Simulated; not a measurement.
**Ti3H: properties of a relaxed candidate**

Aim: for this structure of Ti3H, see whether it has a gap, which orbitals make up the states near it and how charge is shared.

Method: DFT PBE, scalar-relativistic, plane waves, PAW.

1 further run of the same task is left out (it didn't finish).

## (1) The starting structure

Symmetry: Pm-3m, No. 221, cubic system. Conventional cell: a = 3.860 Å, b = 3.860 Å, c = 3.860 Å, α = 90.00°, β = 90.00°, γ = 90.00°. Ti (site symmetry 4/mmm) has 8 Ti at 2.73 Å and 4 H at 2.73 Å as nearest neighbours. H (site symmetry m-3m) is surrounded by 12 Ti at 2.73 Å.

Coordinates:

```cif
data_structure
_symmetry_space_group_name_H-M 'Pm-3m'
_symmetry_Int_Tables_number 221
_cell_length_a 3.8601
_cell_length_b 3.8601
_cell_length_c 3.8601
_cell_angle_alpha 90.000
_cell_angle_beta 90.000
_cell_angle_gamma 90.000
_cell_volume 57.51
loop_
_atom_site_label
_atom_site_type_symbol
_atom_site_symmetry_multiplicity
_atom_site_Wyckoff_symbol
_atom_site_fract_x
_atom_site_fract_y
_atom_site_fract_z
_atom_site_occupancy
Ti1 Ti 3 c 0.00000 0.50000 0.50000 1
H1 H 1 a 0.00000 0.00000 0.00000 1
```

It is the end of an earlier relaxation with the same method, from a database cell with other species swapped in; it is a trial structure. At a tolerance of 0.05 Å it has space group Pm-3m (No. 221); it has 14.38 Å³/atom, an uncorrected energy of +0.64 eV/atom over the elements.

## (2) Bands, states and charges

Input file input.yaml:

```yaml
crystal:
  lattice:
    - [3.8600505656, 0.0, 0.0]
    - [0.0, 3.8600505656, 0.0]
    - [0.0, 0.0, 3.8600505656]
  atoms:
    - { symbol: Ti, position: [0.0, 0.5, 0.5] }
    - { symbol: Ti, position: [0.5, 0.5, 0.0] }
    - { symbol: Ti, position: [0.5, 0.0, 0.5] }
    - { symbol: H, position: [0.0, 0.0, 0.0] }
basis:
  ecutwfc: 420
kpoints:
  mp_grid: { grid: [12, 12, 12] }
  band_path:
    path:
      - [[0.0, 0.0, 0.0], [0.0, 0.5, 0.0], [0.5, 0.5, 0.0], [0.0, 0.0, 0.0], [0.5, 0.5, 0.5], [0.0, 0.5, 0.0]]
      - [[0.5, 0.5, 0.5], [0.5, 0.5, 0.0]]
    npoints: 14
hamiltonian:
  xc: pbe
scf:
  occupations: { method: gaussian, width: 0.1 }
  n_extra_bands: 10
output:
  forces: true
  stress: true
  eigenvalues: true
  populations: true
  dos: { projected: true, de: 0.02, nscf_kmesh: { grid: [15, 15, 15] } }
  bader: true
  write_density: true
  write_potential: true
  elf: true
  volumetric_format: npy
```

On the command line:

```
dft run input.yaml --threads 1 --pin off --max-ram 2560MiB --backend cpu --events-out ev --progress --plain --runs-dir out
```

The log of the run:

```text
Warning: RAYON_NUM_THREADS=1 ignored (pool sized by the plan → 1); use --threads N
scf.n_extra_bands = 10 over 19 filled bands (N_el = 37.0): the run solves 29 bands
Engine: dft, x86_64-unknown-linux-gnu
Pseudopotentials: kind: paw
Pseudopotential: Ti, paw, valence charge 12, recommended cutoff 420 eV (normal), Ti.paw
Pseudopotential: H, paw, valence charge 1, recommended cutoff 420 eV (normal), H.paw
Functional definition: PBE
  parameter kappa = 0.804
  parameter beta = 0.06672455060314922
  exchange = pbe_x(kappa = kappa, mu = beta*pi^2/3)
  correlation = pbe_c(beta = beta)
Crystal: 4 atoms, lattice volume = 57.515 Å³
Basis set: ecut = 420 eV, 1141 PW (Γ), exchange–correlation on 54×54×54 points (8 copies of the dense FFT grid, shifted against one another)
Bands: 29, of which v1, the nominal top of the filled ones, is band 19 counted from 1 (18 counted from 0)
Symmetry: 48 space group operations
Space group: Pm-3m (ITA 221), of the structure as read, at distance tolerance 3.9e-5 Å
k-points: 84 of 1728
Non-local potential: Ti, projectors of the file, l = 0: 3, l = 1: 2, l = 2: 3, l = 3: 1
Non-local potential: H, projectors of the file, l = 0: 2, l = 1: 1
PAW form: soft (Blöchl's): semilocal exchange-correlation on the pseudo side does not see the compensation charge
PAW one-centre angular grid: Ti, 590 points (default); XC on 64 Gauss nodes
PAW one-centre angular grid: H, 110 points (default); XC on 64 Gauss nodes
Initial density: superposition of atomic densities (neutral atoms: chi_scale 0, normalization atom), corrected by the library's trained network
Initial wavefunctions: pseudopotential atomic-orbital guess
Functional: x = pbe(κ = 0.804, μ = 0.2195149727645171), c = pbe(β = 0.06672455060314922)
SCF iter   1: F=—  HF=-7512.341043 eV  |F-HF|=—  |Δ(HF+E_count)|=         —  Δρ=5.38e-3  dr2=2.48e-2  ethr=1.77e-3  ⟨swp⟩=4.4  Hψ=9205  notcnv=0
preconditioner: auto → Kerker (q_TF=auto, 2.535 Å⁻¹)  [metal: Δε(μ)=0.010 eV  Ē_g=3.960 eV  σ=0.100 eV  W_gap=0.05  n_scr=18 (ndim 8)  ℏωp=17.7 eV  f_vac=0.000  D(μ)=5.46/eV (n_scr^D=80)]
SCF iter   2: F=—  HF=-7512.337424 eV  |F-HF|=—  |Δ(HF+E_count)|=   3.62e-3  Δρ=3.12e-3  dr2=9.27e-3  ethr=6.71e-5  ⟨swp⟩=1.0  Hψ=3108  notcnv=0
SCF iter   3: F=—  HF=-7512.335525 eV  |F-HF|=—  |Δ(HF+E_count)|=   1.90e-3  Δρ=5.33e-4  dr2=2.02e-4  ethr=2.50e-5  ⟨swp⟩=2.0  Hψ=2635  notcnv=0
SCF iter   4: F=—  HF=-7512.335516 eV  |F-HF|=—  |Δ(HF+E_count)|=   8.44e-6  Δρ=2.05e-4  dr2=1.21e-5  ethr=5.47e-7  ⟨swp⟩=2.0  Hψ=2686  notcnv=0
SCF iter   5: F=—  HF=-7512.335585 eV  |F-HF|=—  |Δ(HF+E_count)|=   6.89e-5  Δρ=2.51e-5  dr2=2.33e-7  ethr=3.28e-8  ⟨swp⟩=2.3  Hψ=2751  notcnv=0
SCF iter   6: F=-7512.335585 eV  HF=-7512.335585 eV  |F-HF|=7.95e-10  |Δ(HF+E_count)|=   1.24e-7  Δρ=4.34e-6  dr2=8.98e-9  ethr=2.70e-10  ⟨swp⟩=9.8  Hψ=11816  notcnv=0
SCF 1 converged in 6 iterations: F = -7512.335585 eV  dr2 = 8.98e-9
NSCF: frozen V_eff on 86 k-points
NSCF: frozen V_eff on 120 k-points
SCF converged after 6 iterations
Free energy (F): -7512.335585 eV
Harris-Foulkes:  -7512.335585 eV  (|F-HF|=7.95e-10)
Internal energy: -7512.308216 eV  (E = F + TS)
E sigma→0 (E₀):  -7512.321900 eV
Entropy (-TS):   -0.027370 eV (-6.842 meV/atom)
Fermi energy:    12.142353 eV
--- Per-component energies (eV) ---
  E_band       = -500.426080
  E_kinetic    = 834.542630
  E_local      = -2773.327190  (includes V_loc(G=0)·N_el)
  E_nonlocal   = 30.585222
  E_hartree    = 1151.495571
  E_xc         = -300.657369
  E_vxc        = -376.586803  (∫ρ·V_xc dr)
  E_paw        = -3146.447602  (= ΣΔE_a)
  E_vpaw       = -518.628076  (= ΣTr[D̂ρ^β])
  E_aug_tail   = -0.000512  (compensation charges beyond the density's cutoff)
  E_ewald      = -3308.498966
  E_smearing   = -0.027370  (= −TS)
  E_closure    = -0.000000  (closes the sum)
  Σ components = -7512.335585   (vs F -7512.335585, Δ=0.00e0)
--- Forces (eV/Å), atoms counted from 1 ---
  atom   1  Ti     0.00000000     0.00000000     0.00000000
  atom   2  Ti     0.00000000     0.00000000    -0.00000000
  atom   3  Ti     0.00000000    -0.00000000     0.00000000
  atom   4  H     -0.00000000    -0.00000000     0.00000000
  max |Σ_I F_I| component: 6.25e-29 eV/Å
--- Stress (GPa, compression-positive) ---
        0.037503       0.000000       0.000000
        0.000000       0.037503       0.000000
        0.000000       0.000000       0.037503
  P = ⅓ Tr σ = 0.0375 GPa (0.375 kbar)
--- Band table (eV; the first three rows and the last of 84) ---
  k-point 0: bands = ["-44.3572", "-44.1024", "-44.1024", "-20.9174", "-20.9174", "-20.9174", "-20.4636", "-20.4636", "-20.4636", "-20.1144", "-20.1144", "-20.1144", "5.0628", "8.4237", "10.7064", "10.7064", "10.8715", "10.8715", "10.8715", "14.4801", "14.4801", "14.4801", "15.4428", "15.7330", "15.7330", "16.1911", "16.1911", "16.1911", "16.3711"]
  k-point 1: bands = ["-44.3533", "-44.1062", "-44.1023", "-20.9097", "-20.9097", "-20.9063", "-20.4662", "-20.4662", "-20.4649", "-20.1294", "-20.1201", "-20.1201", "5.1364", "8.4764", "10.6884", "10.7785", "10.8958", "10.9111", "10.9111", "14.3770", "14.3770", "14.4379", "14.9881", "15.6478", "15.7354", "15.8917", "15.8917", "16.3019", "16.4710"]
  k-point 2: bands = ["-44.3421", "-44.1174", "-44.1021", "-20.8876", "-20.8876", "-20.8733", "-20.4743", "-20.4743", "-20.4684", "-20.1726", "-20.1357", "-20.1357", "5.3518", "8.6191", "10.6129", "10.9650", "10.9879", "11.0277", "11.0277", "14.1053", "14.1053", "14.3201", "14.3277", "15.4085", "15.4857", "15.4857", "15.7365", "16.1032", "16.6441"]
  k-point 83: bands = ["-44.1849", "-44.1849", "-44.1849", "-21.1455", "-20.8963", "-20.8963", "-20.8963", "-20.2040", "-20.2040", "-20.2040", "-20.0874", "-20.0874", "7.0728", "10.2316", "10.2316", "10.2316", "12.9065", "12.9065", "12.9065", "13.5661", "13.6825", "13.6825", "13.6825", "14.3848", "14.3848", "14.3848", "14.8007", "15.0660", "15.0660"]
--- Löwdin populations: 4 sites ---
  site symbol       q [e]
     0     Ti     11.8743
     1     Ti     11.8743
     2     Ti     11.8743
     3      H      1.1052
  spilling = 0.007344 (of n_electrons = 37.000000)
--- Bader charges: 4 sites ---
  site symbol  charge [e]  shift [e]
     0     Ti      0.1430     0.0000
     1     Ti      0.1430     0.0000
     2     Ti      0.1430     0.0000
     3      H     -0.4291     0.0000
  estimated error of the sums over rays = 1.4e-4 e
```

Wall time 48 s (1 thread of Intel Xeon at 2.50GHz (Skylake/Cascade Lake), shared host); peak memory 0.42 GiB.

Per atom:

```tsv
atom	Löwdin electrons	Bader charge (e)	Bader volume (Å³)
Ti1	11.87	+0.14	16.6
Ti2	11.87	+0.14	16.6
Ti3	11.87	+0.14	16.6
H4	1.11	-0.43	7.7
```

The Löwdin counts miss 0.27 of the 37 electrons, which the atomic orbitals do not span, so they are no charges.

bands.tsv at the labelled points (eV, zero at the Fermi level; the bands nearest the Fermi level):

| point | band 16 | band 17 | band 18 | band 19 | band 20 | band 21 | band 22 | band 23 |
| --- | --- | --- | --- | --- | --- | --- | --- | --- |
| Γ | -1.44 | -1.27 | -1.27 | -1.27 | 2.34 | 2.34 | 2.34 | 3.30 |
| X | -0.83 | -0.32 | -0.32 | 0.08 | 0.72 | 0.72 | 1.53 | 1.64 |
| M | -1.31 | -0.33 | -0.32 | -0.06 | -0.06 | 0.92 | 0.92 | 1.92 |
| Γ | -1.44 | -1.27 | -1.27 | -1.27 | 2.34 | 2.34 | 2.34 | 3.30 |
| R | -1.91 | 0.76 | 0.76 | 0.76 | 1.42 | 1.54 | 1.54 | 1.54 |
| X | -0.83 | -0.32 | -0.32 | 0.08 | 0.72 | 0.72 | 1.53 | 1.64 |
| R | -1.91 | 0.76 | 0.76 | 0.76 | 1.42 | 1.54 | 1.54 | 1.54 |
| M | -1.31 | -0.33 | -0.32 | -0.06 | -0.06 | 0.92 | 0.92 | 1.92 |

States per cell in windows of 1 eV, from dos.tsv and pdos.tsv (zero at the Fermi level):

| from | to | total | Ti 4s | Ti 3d | H 1s |
| --- | --- | --- | --- | --- | --- |
| -7 | -6 | 0.31 | 0.18 | 0.01 | 0.09 |
| -6 | -5 | 1.15 | 0.39 | 0.15 | 0.56 |
| -5 | -4 | 0.53 | 0.05 | 0.15 | 0.31 |
| -4 | -3 | 0.70 | 0.24 | 0.37 | 0.05 |
| -3 | -2 | 1.23 | 0.55 | 0.58 | 0.05 |
| -2 | -1 | 3.77 | 0.62 | 3.04 | 0.01 |
| -1 | 0 | 5.32 | 0.20 | 4.90 | 0.02 |
| 0 | 1 | 5.08 | 0.23 | 4.46 | 0.04 |
| 1 | 2 | 3.15 | 0.20 | 2.70 | 0.07 |

The solved bands begin to run out at 2.9 eV, so nothing above is shown.

A further 24 or so states lie below the table's range.

Density in a lattice plane of the grid's cell (edges 3.86 and 3.86 Å, at 0.000 of the third edge), which holds Ti and H.

Ten even steps from ' ' (0.12 e/Å³) to '@' (10.30 e/Å³):
```
                                                
                                                
                                                
                                                
                                                
                        ..                      
                  ..::------::..                
                ..--==**##**==--..              
                ::==##%%@@%%##==::              
                ::++%%@@@@@@%%++::              
                ::==##%%@@%%##==::              
                ..--==**##**==--..              
                  ..::------::..                
                        ..                      
                                                
                                                
                                                
                                                
                                                
..                                              
```
Columns run along the first of these edges and rows up along the second, over one cell in 24 and 20 even steps from the bottom left corner. Atoms in the plane (fractional): Ti at (0.50, 0.50), H at (0.00, 0.00).

ELF in the same plane.

Ten even steps from ' ' (0.00) to '@' (1.00):
```
@@@@@@%%##++==--====++++++++++====--==++##%%@@@@
@@@@@@##**==--------==========--------==**##@@@@
%%%%##**==--::::::::::::::::::::::::::--==**##%%
**++++==--::..........................::--==++++
====----::....      ..........      ....::----==
------::::..      ..--======--..      ..::::----
====--::....  ..::==++******++==::..  ....::--==
++++==--....  ::==++++++==++++++==::  ....--==++
++++==--......--++++==::  ::==++++--......--==++
**++==--......==++++--      --++++==......--==++
++++==--......--++++==::  ::==++++--......--==++
++++==--....  ::==++++++==++++++==::  ....--==++
====--::....  ..::==++******++==::..  ....::--==
------::::..      ..--======--..      ..::::----
====----::....      ..........      ....::----==
**++++==--::..........................::--==++++
%%%%##**==--::::::::::::::::::::::::::--==**##%%
@@@@@@##**==--------==========--------==**##@@@@
@@@@@@%%##++==--====++++++++++====--==++##%%@@@@
@@@@@@@@##++==--====++******++====--==++##@@@@@@
```
Columns run along the first of these edges and rows up along the second, over one cell in 24 and 20 even steps from the bottom left corner. Atoms in the plane (fractional): Ti at (0.50, 0.50), H at (0.00, 0.00).

Both are smooth fields of the valence electrons: close to the nuclei they are not physical.

The highest ELF values outside the cores: 1.00 at H; 0.70 between the atoms, 1.9 Å from Ti.

## (3) Changed: ecutwfc 33.1 Ry, mp_grid.shift [0.5, 0.5, 0.5]

Input file input.yaml:

```yaml
crystal:
  lattice:
    - [3.8600505656, 0.0, 0.0]
    - [0.0, 3.8600505656, 0.0]
    - [0.0, 0.0, 3.8600505656]
  atoms:
    - { symbol: Ti, position: [0.0, 0.5, 0.5] }
    - { symbol: Ti, position: [0.5, 0.5, 0.0] }
    - { symbol: Ti, position: [0.5, 0.0, 0.5] }
    - { symbol: H, position: [0.0, 0.0, 0.0] }
basis:
  ecutwfc: "33.1 Ry"
kpoints:
  mp_grid: { grid: [12, 12, 12], shift: [0.5, 0.5, 0.5] }
hamiltonian:
  xc: pbe
scf:
  occupations: { method: gaussian, width: 0.1 }
output:
  forces: true
  eigenvalues: true
  stress: true
```

On the command line:

```
dft run input.yaml --threads 1 --pin off --max-ram 2560MiB --backend cpu --events-out ev --progress --plain --runs-dir out
```

The log of the run:

```text
Warning: RAYON_NUM_THREADS=1 ignored (pool sized by the plan → 1); use --threads N
[... 9 set-up lines as earlier in the session ...]
Crystal: 4 atoms, lattice volume = 57.515 Å³
Basis set: ecut = 450.3484423711014 eV, 1237 PW (Γ), exchange–correlation on 54×54×54 points (8 copies of the dense FFT grid, shifted against one another)
Bands: 23, of which v1, the nominal top of the filled ones, is band 19 counted from 1 (18 counted from 0)
[... 2 set-up lines as earlier in the session ...]
k-points: 56 of 1728
[... 8 set-up lines as earlier in the session ...]
SCF iter   1: F=—  HF=-7512.341192 eV  |F-HF|=—  |Δ(HF+E_count)|=         —  Δρ=5.28e-3  dr2=2.50e-2  ethr=1.77e-3  ⟨swp⟩=4.0  Hψ=4434  notcnv=0
preconditioner: auto → Kerker (q_TF=auto, 2.535 Å⁻¹)  [metal: Δε(μ)=0.006 eV  Ē_g=2.844 eV  σ=0.100 eV  W_gap=0.03  n_scr=18 (ndim 8)  ℏωp=17.7 eV  f_vac=0.000  D(μ)=5.96/eV (n_scr^D=80)]
SCF iter   2: F=—  HF=-7512.337612 eV  |F-HF|=—  |Δ(HF+E_count)|=   3.58e-3  Δρ=2.82e-3  dr2=7.62e-3  ethr=6.75e-5  ⟨swp⟩=1.6  Hψ=1789  notcnv=0
SCF iter   3: F=—  HF=-7512.336296 eV  |F-HF|=—  |Δ(HF+E_count)|=   1.32e-3  Δρ=7.02e-4  dr2=3.59e-4  ethr=2.06e-5  ⟨swp⟩=2.0  Hψ=1536  notcnv=0
SCF iter   4: F=—  HF=-7512.336289 eV  |F-HF|=—  |Δ(HF+E_count)|=   7.63e-6  Δρ=2.52e-4  dr2=1.94e-5  ethr=9.71e-7  ⟨swp⟩=2.0  Hψ=1640  notcnv=0
SCF iter   5: F=—  HF=-7512.336332 eV  |F-HF|=—  |Δ(HF+E_count)|=   4.32e-5  Δρ=2.25e-5  dr2=2.13e-7  ethr=5.23e-8  ⟨swp⟩=2.6  Hψ=1541  notcnv=0
SCF iter   6: F=-7512.336332 eV  HF=-7512.336332 eV  |F-HF|=5.46e-9  |Δ(HF+E_count)|=   1.35e-7  Δρ=5.85e-6  dr2=1.90e-8  ethr=2.70e-10  ⟨swp⟩=5.4  Hψ=4743  notcnv=0
SCF 1 converged in 6 iterations: F = -7512.336332 eV  dr2 = 1.90e-8
SCF converged after 6 iterations
Free energy (F): -7512.336332 eV
Harris-Foulkes:  -7512.336332 eV  (|F-HF|=5.46e-9)
Internal energy: -7512.306681 eV  (E = F + TS)
E sigma→0 (E₀):  -7512.321506 eV
Entropy (-TS):   -0.029651 eV (-7.413 meV/atom)
Fermi energy:    12.141556 eV
--- Per-component energies (eV) ---
  E_band       = -500.409852
  E_kinetic    = 834.568208
  E_local      = -2773.386373  (includes V_loc(G=0)·N_el)
  E_nonlocal   = 30.597857
  E_hartree    = 1151.536719
  E_xc         = -300.660934
  E_vxc        = -376.591788  (∫ρ·V_xc dr)
  E_paw        = -3146.462891  (= ΣΔE_a)
  E_vpaw       = -518.664991  (= ΣTr[D̂ρ^β])
  E_aug_tail   = -0.000301  (compensation charges beyond the density's cutoff)
  E_ewald      = -3308.498966
  E_smearing   = -0.029651  (= −TS)
  E_closure    = -0.000000  (closes the sum)
  Σ components = -7512.336332   (vs F -7512.336332, Δ=0.00e0)
--- Forces (eV/Å), atoms counted from 1 ---
  atom   1  Ti     0.00000000     0.00000000     0.00000000
  atom   2  Ti    -0.00000000    -0.00000000     0.00000000
  atom   3  Ti    -0.00000000    -0.00000000    -0.00000000
  atom   4  H     -0.00000000     0.00000000    -0.00000000
  max |Σ_I F_I| component: 3.72e-29 eV/Å
--- Stress (GPa, compression-positive) ---
        0.026483       0.000000       0.000000
        0.000000       0.026483       0.000000
        0.000000       0.000000       0.026483
  P = ⅓ Tr σ = 0.0265 GPa (0.265 kbar)
--- Band table (eV; the first three rows and the last of 56) ---
  k-point 0: bands = ["-44.3539", "-44.1035", "-44.1035", "-20.9183", "-20.9063", "-20.9063", "-20.4688", "-20.4688", "-20.4599", "-20.1301", "-20.1148", "-20.1148", "5.1178", "8.4666", "10.7264", "10.7264", "10.8788", "10.9079", "10.9079", "14.3102", "14.4621", "14.4621", "15.1632"]
  k-point 1: bands = ["-44.3464", "-44.1111", "-44.1034", "-20.9112", "-20.8913", "-20.8767", "-20.4810", "-20.4738", "-20.4556", "-20.1643", "-20.1255", "-20.1206", "5.2626", "8.5681", "10.6863", "10.8671", "10.9140", "10.9868", "10.9965", "14.0188", "14.2601", "14.4321", "14.7459"]
  k-point 2: bands = ["-44.3320", "-44.1255", "-44.1032", "-20.8871", "-20.8631", "-20.8306", "-20.4978", "-20.4844", "-20.4543", "-20.2197", "-20.1442", "-20.1390", "5.5414", "8.7370", "10.5691", "10.9989", "11.1201", "11.1458", "11.1538", "13.6874", "13.9261", "14.0952", "14.3675"]
  k-point 55: bands = ["-44.1875", "-44.1832", "-44.1832", "-21.1316", "-20.8921", "-20.8904", "-20.8904", "-20.2114", "-20.2114", "-20.2092", "-20.0909", "-20.0909", "7.0905", "10.1885", "10.2822", "10.2822", "12.8668", "12.8668", "12.9533", "13.2691", "13.4494", "13.5599", "13.5599"]
```

Wall time 7.3 s (1 thread of Intel Xeon at 2.50GHz (Skylake/Cascade Lake), shared host); peak memory 0.37 GiB.

```tsv
run	ending	energy change	pressure (GPa)	gap (eV)	force (eV/Å)	cycles	time
step 2	converged	0	0.0	0.00	0.00	6	48 s
variant	converged	-0.2 meV/atom	0.0	0.00	0.00	6	7.3 s
```

Changing the cutoff and k-point mesh leaves the energy as it was (-0.2 meV/atom).

## (4) Results

| quantity | value |
| --- | --- |
| gap | none (metal) |
| states at the Fermi level | 5.77 per eV per cell |
| Bader charges | Ti +0.14, H -0.43 e |

In words: Bands cross the Fermi level: a metal at this level of theory. Of the projected weight within 0.25 eV of the Fermi level, the largest part is Ti 3d (95 %). Bader charges reach 0.4 e, so charge transfer in this metal is moderate.
